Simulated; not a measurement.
# Acetylacetone (enol form) (C5H8O2): single points with varied inputs, part 2 of 2

Gaussian basis; the settings change from run to run. The steps go on from the part before.

**6. wPBEh/6-31G***

This run has atoms shaken by 0.15 Å.

in.yaml reads:

```yaml
crystal:
  periodic: [false, false, false]
  atoms:
    - {symbol: C, position_ang: [-1.648575, -1.723246, -0.248915]}
    - {symbol: C, position_ang: [-0.099513, -1.744540, -0.005872]}
    - {symbol: O, position_ang: [0.803127, -2.913200, -0.096258]}
    - {symbol: C, position_ang: [0.611919, -0.254663, 0.067302]}
    - {symbol: C, position_ang: [0.111742, 0.974062, -0.008074]}
    - {symbol: C, position_ang: [1.376966, 1.691577, -0.016158]}
    - {symbol: O, position_ang: [-1.148948, 1.319074, -0.013420]}
    - {symbol: H, position_ang: [-1.939255, -2.536756, -0.131799]}
    - {symbol: H, position_ang: [-2.060474, -1.324527, 0.609200]}
    - {symbol: H, position_ang: [-1.708189, -1.246544, -1.090354]}
    - {symbol: H, position_ang: [1.932767, -0.904894, 0.178810]}
    - {symbol: H, position_ang: [0.649183, 2.687268, 1.104440]}
    - {symbol: H, position_ang: [2.673210, 1.627460, 0.343084]}
    - {symbol: H, position_ang: [1.073039, 2.480732, -0.698959]}
    - {symbol: H, position_ang: [-0.945364, 2.182469, 0.042669]}
basis:
  gaussian: {orbitals: "6-31G*"}
hamiltonian: {xc: {name: wPBEh}}
```

Launch:

```
> dft run in.yaml --threads 4 --pin off --events-out ev --progress --plain --max-ram 11315MiB
```

Log (excerpt; [...] marks lines left out):

```text
Functional definition: wPBEh
  name "wPBEh"
  cite "Heyd, Scuseria & Ernzerhof, J. Chem. Phys. 118, 8207 (2003) doi:10.1063/1.1564060"
  cite "Krukau, Vydrov, Izmaylov & Scuseria, J. Chem. Phys. 125, 224106 (2006) doi:10.1063/1.2404663"
  cite "Heyd & Scuseria, J. Chem. Phys. 120, 7274 (2004) doi:10.1063/1.1668634"
  cite "Ernzerhof & Perdew, J. Chem. Phys. 109, 3313 (1998) doi:10.1063/1.476928"
  cite "Perdew, Burke & Ernzerhof, Phys. Rev. Lett. 77, 3865 (1996) doi:10.1103/PhysRevLett.77.3865"
  parent pbe
[...]
1504 factors; their error is unknown
136 factors; integrals over basis functions are off by at most 2.8e-7 eV
[...]
mean field -9387.40207746 eV, -344.9806633370 hartree, gradient 3.5e-5 eV, S^2 0.000000; 0 other end points of the search recorded, 0 dependent functions left out
reference -9387.40210461 eV, -344.9806643349 hartree; 27, 27 occupied and 94, 94 virtual orbitals, 1504 factors
Total energy: -9387.40210461 eV, -344.9806643349 hartree
```

Wall time 3.5 s (4 threads of Intel Xeon at 2.50GHz, shared host); peak memory 0.27 GiB.

**7. wB97/cc-pVTZ**

in.yaml reads:

```yaml
crystal:
  periodic: [false, false, false]
  atoms:
    - {symbol: C, position_ang: [-1.516469, -1.703165, -0.223020]}
    - {symbol: C, position_ang: [-0.024545, -1.754139, -0.034626]}
    - {symbol: O, position_ang: [0.556601, -2.821099, 0.018959]}
    - {symbol: C, position_ang: [0.752919, -0.516171, 0.087479]}
    - {symbol: C, position_ang: [0.336169, 0.759455, 0.059697]}
    - {symbol: C, position_ang: [1.262072, 1.918178, 0.198880]}
    - {symbol: O, position_ang: [-0.966691, 1.082021, -0.098251]}
    - {symbol: H, position_ang: [-1.893037, -2.722136, -0.291225]}
    - {symbol: H, position_ang: [-1.993020, -1.179993, 0.608909]}
    - {symbol: H, position_ang: [-1.773029, -1.144986, -1.126068]}
    - {symbol: H, position_ang: [1.814794, -0.682165, 0.218326]}
    - {symbol: H, position_ang: [0.985662, 2.526204, 1.067275]}
    - {symbol: H, position_ang: [2.291663, 1.589758, 0.323088]}
    - {symbol: H, position_ang: [1.207981, 2.559231, -0.687884]}
    - {symbol: H, position_ang: [-1.062971, 2.038207, -0.092039]}
basis:
  gaussian: {orbitals: cc-pVTZ}
hamiltonian: {xc: {name: wB97}}
output: {forces: true}
```

Launched as before.

Log (excerpt; [...] marks lines left out):

```text
Functional definition: wB97
  name "wB97"
  cite "Chai & Head-Gordon, J. Chem. Phys. 128, 084106 (2008) doi:10.1063/1.2834918"
  cite "Becke, J. Chem. Phys. 107, 8554 (1997) doi:10.1063/1.475007"
[...]
  # The coefficients of nought are those of the uniform gas.
[...]
      + integral(e_c_pw_opposite_spin*poly(b97_u_opposite, 1, cos1, cos2, cos3, cos4))
1634 factors; their error is unknown
516 factors; integrals over basis functions are off by at most 1.8e-5 eV
[...]
mean field -9410.86473858 eV, -345.8429002298 hartree, gradient 2.2e-5 eV, S^2 0.000000; 0 other end points of the search recorded, 0 dependent functions left out
[...]
reference -9410.86472748 eV, -345.8428998218 hartree; 27, 27 occupied and 295, 295 virtual orbitals, 1634 factors
Total energy: -9410.86472748 eV, -345.8428998218 hartree
[...]
Atom 5 at     1.262072     1.918178     0.198880 Å, force     0.176772     0.289724     0.027388 eV/Å
Atom 6 at    -0.966691     1.082021    -0.098251 Å, force    -0.348985     0.159250    -0.041306 eV/Å
Atom 7 at    -1.893037    -2.722136    -0.291225 Å, force     0.006734    -0.001239     0.000800 eV/Å
Atom 8 at    -1.993020    -1.179993     0.608909 Å, force     0.025604    -0.004371    -0.008684 eV/Å
Atom 9 at    -1.773029    -1.144986    -1.126068 Å, force     0.022883    -0.005027     0.014449 eV/Å
Atom 10 at     1.814794    -0.682165     0.218326 Å, force     0.012055    -0.006700     0.001523 eV/Å
Atom 11 at     0.985662     2.526204     1.067275 Å, force    -0.003670    -0.034115    -0.028210 eV/Å
Atom 12 at     2.291663     1.589758     0.323088 Å, force    -0.007532    -0.004553    -0.001060 eV/Å
Atom 13 at     1.207981     2.559231    -0.687884 Å, force    -0.010494    -0.034901     0.025461 eV/Å
Atom 14 at    -1.062971     2.038207    -0.092039 Å, force    -0.025232    -0.043417    -0.003940 eV/Å
Dipole moment:    -0.146664     1.206655     0.004396 e Å
```

Run time: 18 s. Hardware: 4 threads of Intel Xeon at 2.50GHz, shared host; peak memory 0.77 GiB.

Largest force 0.496 eV/Å, dipole 5.84 D.

**8. r2SCAN0/def2-TZVP**

Options: a point charge of 2.00 e beside it, relativity set to scalar.

Edit in.yaml of step 7 so:

```diff
@@ -19,4 +19,4 @@
 basis:
-  gaussian: {orbitals: cc-pVTZ}
-hamiltonian: {xc: {name: wB97}}
+  gaussian: {orbitals: def2-TZVP, point_charges: [{charge: 2.00, position_ang: [5.479, -0.349, -0.946]}]}
+hamiltonian: {xc: {name: r2SCAN0}, pseudopotentials: {relativity: scalar}}
 output: {forces: true}
```

The command is unchanged.

Log (excerpt; [...] marks lines left out):

```text
Functional definition: r2SCAN0
  name "r2SCAN0"
  cite "Bursch, Neugebauer, Ehlert & Grimme, J. Chem. Phys. 156, 134105 (2022) doi:10.1063/5.0086040"
  cite "Furness, Kaplan, Ning, Perdew & Sun, J. Phys. Chem. Lett. 11, 8208 (2020) doi:10.1021/acs.jpclett.0c02405"
  cite "Furness, Kaplan, Ning, Perdew & Sun, J. Phys. Chem. Lett. 11, 9248 (2020) doi:10.1021/acs.jpclett.0c03077"
  parent r2scan
[...]
1554 factors; their error is unknown
[...]
mean field -9411.40992073 eV, -345.8629353042 hartree, gradient 5.4e-5 eV, S^2 0.000000; 0 other end points of the search recorded, 0 dependent functions left out
[...]
reference -9411.40993073 eV, -345.8629356714 hartree; 27, 27 occupied and 238, 238 virtual orbitals, 1554 factors
Total energy: -9411.40993073 eV, -345.8629356714 hartree
Relativity: scalar
[...]
Atom 5 at     1.262072     1.918178     0.198880 Å, force    -0.169506     0.239026    -0.077372 eV/Å
Atom 6 at    -0.966691     1.082021    -0.098251 Å, force     0.965524    -0.053209     0.111847 eV/Å
Atom 7 at    -1.893037    -2.722136    -0.291225 Å, force     0.091921     0.182140     0.021887 eV/Å
Atom 8 at    -1.993020    -1.179993     0.608909 Å, force     0.071799    -0.080549    -0.115332 eV/Å
Atom 9 at    -1.773029    -1.144986    -1.126068 Å, force     0.038921    -0.075725     0.126541 eV/Å
Atom 10 at     1.814794    -0.682165     0.218326 Å, force     0.059915    -0.017038     0.110084 eV/Å
Atom 11 at     0.985662     2.526204     1.067275 Å, force     0.120444    -0.102554    -0.153019 eV/Å
Atom 12 at     2.291663     1.589758     0.323088 Å, force    -0.004227    -0.014625     0.096465 eV/Å
Atom 13 at     1.207981     2.559231    -0.687884 Å, force    -0.029434    -0.058120     0.156079 eV/Å
Atom 14 at    -1.062971     2.038207    -0.092039 Å, force    -0.164299    -0.124471     0.010282 eV/Å
Dipole moment:    -0.771606     1.302651     0.058992 e Å
```

Run time: 17 s. Hardware: 4 threads of Intel Xeon at 2.50GHz, shared host; peak memory 0.86 GiB.

Largest force 0.973 eV/Å, dipole 7.28 D.

**9. wPBEh/def2-TZVPP**

Set apart from the defaults: a point charge of 1.00 e beside it.

Edit in.yaml of step 8 so:

```diff
@@ -19,4 +19,3 @@
 basis:
-  gaussian: {orbitals: def2-TZVP, point_charges: [{charge: 2.00, position_ang: [5.479, -0.349, -0.946]}]}
-hamiltonian: {xc: {name: r2SCAN0}, pseudopotentials: {relativity: scalar}}
-output: {forces: true}
+  gaussian: {orbitals: def2-TZVPP, point_charges: [{charge: 1.00, position_ang: [5.044, -0.752, -0.926]}]}
+hamiltonian: {xc: {name: wPBEh}}
```

Same command.

Log (excerpt; [...] marks lines left out):

```text
Functional definition: wPBEh
  name "wPBEh"
  cite "Heyd, Scuseria & Ernzerhof, J. Chem. Phys. 118, 8207 (2003) doi:10.1063/1.1564060"
  cite "Krukau, Vydrov, Izmaylov & Scuseria, J. Chem. Phys. 125, 224106 (2006) doi:10.1063/1.2404663"
  cite "Heyd & Scuseria, J. Chem. Phys. 120, 7274 (2004) doi:10.1063/1.1668634"
  cite "Ernzerhof & Perdew, J. Chem. Phys. 109, 3313 (1998) doi:10.1063/1.476928"
  cite "Perdew, Burke & Ernzerhof, Phys. Rev. Lett. 77, 3865 (1996) doi:10.1103/PhysRevLett.77.3865"
  parent pbe
[...]
1674 factors; their error is unknown
130 factors; integrals over basis functions are off by at most 3.7e-7 eV
[...]
mean field -9403.19814446 eV, -345.5611580922 hartree, gradient 9.6e-6 eV, S^2 0.000000; 0 other end points of the search recorded, 0 dependent functions left out
reference -9403.19818887 eV, -345.5611597244 hartree; 27, 27 occupied and 302, 302 virtual orbitals, 1674 factors
Total energy: -9403.19818887 eV, -345.5611597244 hartree
```

Wall time 12 s (4 threads of Intel Xeon at 2.50GHz, shared host); peak memory 0.83 GiB.

**10. RPA/cc-pVTZ**

This run has multiplicity 3, a grid of angular degree 23, correlated electrons set to outside_noble_gas, high accuracy.

Edit in.yaml of step 9 so:

```diff
@@ -19,3 +19,6 @@
 basis:
-  gaussian: {orbitals: def2-TZVPP, point_charges: [{charge: 1.00, position_ang: [5.044, -0.752, -0.926]}]}
-hamiltonian: {xc: {name: wPBEh}}
+  gaussian: {orbitals: cc-pVTZ, final_grid: {core_spheres: 8, valence_spheres: 7, degree: 23}}
+magnetization: {spin_polarized: true, initial_magnetization: 2}
+hamiltonian: {xc: {name: HF}}
+correlation: {method: rpa, electrons: outside_noble_gas}
+accuracy: high
```

Same command.

Log:

```text
Functional definition: HF
  name "HF"
  cite "Fock, Z. Phys. 61, 126 (1930) doi:10.1007/BF01340294"
  parent pbe
  exchange = exact_x
  correlation = 0
5919 factors; integrals over basis functions are off by at most 6.2e-8 eV
mean field evaluation 1: about -9346.1820 eV, gradient 3.5e1 eV
mean field evaluation 2: about -9346.1878 eV, gradient 3.5e1 eV
mean field evaluation 4: about -9352.5962 eV, gradient 5.8e0 eV
mean field evaluation 8: about -9353.1945 eV, gradient 6.4e-1 eV
mean field evaluation 16: about -9353.2110 eV, gradient 2.2e-8 eV
mean field evaluation 32: about -9353.3918 eV, gradient 2.3e0 eV
mean field -9353.58789276 eV, -343.7380149694 hartree, gradient 2.6e-8 eV, S^2 2.173051; 6 other end points of the search recorded, 0 dependent functions left out
7 core orbitals not correlated: weight in the atoms' cores, before any rotation towards them, 1.000 or more for the frozen orbitals, at most 0.000 for the correlated occupied ones
reference -9353.58789276 eV, -343.7380149694 hartree; 21, 19 occupied and 294, 296 virtual orbitals, 5919 factors
Total energy: -9393.72483142 eV, -345.2130202593 hartree
```

Run time: 3.7 min. Hardware: 4 threads of Intel Xeon at 2.50GHz, shared host; peak memory 4.2 GiB.

⟨S²⟩ 2.173. The spin excess of 0.17 shows a contaminated determinant.

**11. All runs side by side**

```tsv
level	charge	multiplicity	geometry	functions	energy (eV)	time
wPBEh/pcseg-2	0	1	relaxed	322	-9402.947	11 s
HF/aug-cc-pVTZ	0	1	shaken	506	-9341.353	24 s
r2SCAN/6-31G	0	1	relaxed	79	-9400.885	3.9 s
MP2/cc-pVTZ	0	3	relaxed	322	-9387.223	2.1 min
wPBEh/6-31G*	0	1	shaken	121	-9387.402	3.5 s
wB97/cc-pVTZ	0	1	relaxed	322	-9410.865	18 s
r2SCAN0/def2-TZVP	0	1	relaxed, point charge	265	-9411.410	17 s
wPBEh/def2-TZVPP	0	1	relaxed, point charge	329	-9403.198	12 s
RPA/cc-pVTZ	0	3	relaxed	322	-9393.725	3.7 min
```

**12. What came out**

The summary covers parts 1 to 2.

| quantity | value |
| --- | --- |
| runs | 9 |
| quickest | wPBEh/6-31G*, 3.5 s |
| slowest | RPA/cc-pVTZ, 3.7 min |
| spread of total energies, same state and geometry | 10.0 eV |
| dipole, same state and geometry | 5.84 to 6.30 D |

In words: RPA/cc-pVTZ took 63 times as long as wPBEh/6-31G*. The jobs differ in tasks and options as well as level. Total energies at one charge and spin differ by 10 eV between levels, so only differences within one level mean anything. At the PBE0-D4/def2-TZVP geometry and in the same state, the sound runs without point charges leave forces up to 3.23 eV/Å (r2SCAN/6-31G).
